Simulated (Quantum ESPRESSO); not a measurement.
A run of Quantum ESPRESSO 7.5:

Contents of pw.in:

```
&CONTROL
  calculation = 'scf'
  prefix = 'pwscf'
  outdir = './tmp'
  pseudo_dir = './pseudo'
  tprnfor = .true.
  tstress = .true.
  disk_io = 'nowf'
/
&SYSTEM
  ibrav = 0
  nat = 2
  ntyp = 2
  ecutwfc = 60
  ecutrho = 440
  nbnd = 22
  occupations = 'smearing'
  smearing = 'fd'
  degauss = 0.00367493
/
&ELECTRONS
  conv_thr = 4d-10
  electron_maxstep = 120
  mixing_beta = 0.5
/
ATOMIC_SPECIES
Pd   106.4200 Pd_ONCV_PBE-1.0.oncvpsp.upf
Ti    47.8670 ti_pbe_v1.4.uspp.F.UPF
CELL_PARAMETERS angstrom
   2.8147090400    0.0000000000    0.0000000000
   0.0000000000    2.8147090400    0.0000000000
   0.0000000000    0.0000000000    3.8657642400
ATOMIC_POSITIONS crystal
Pd     0.5113320000    0.4891660000    0.5000840000
Ti    -0.0041190000   -0.0074900000    0.0197560000
K_POINTS automatic
9 9 7 0 0 0
```

Potentials or basis: SSSP 1.3 efficiency PBE.

Run with:

```console
$ OMP_NUM_THREADS=1 pw.x -in pw.in > pw.out
```

Hardware: 1 thread of Arm Neoverse V2 (shared host).

Question: Estimate the wall time of this run.

Answer: Wall time 3 min on 1 thread of Arm Neoverse V2 (shared host), peak memory 0.29 GiB. Counts: scf iterations 15, k pools 1, bands 22, k points 284, g dense 32197.
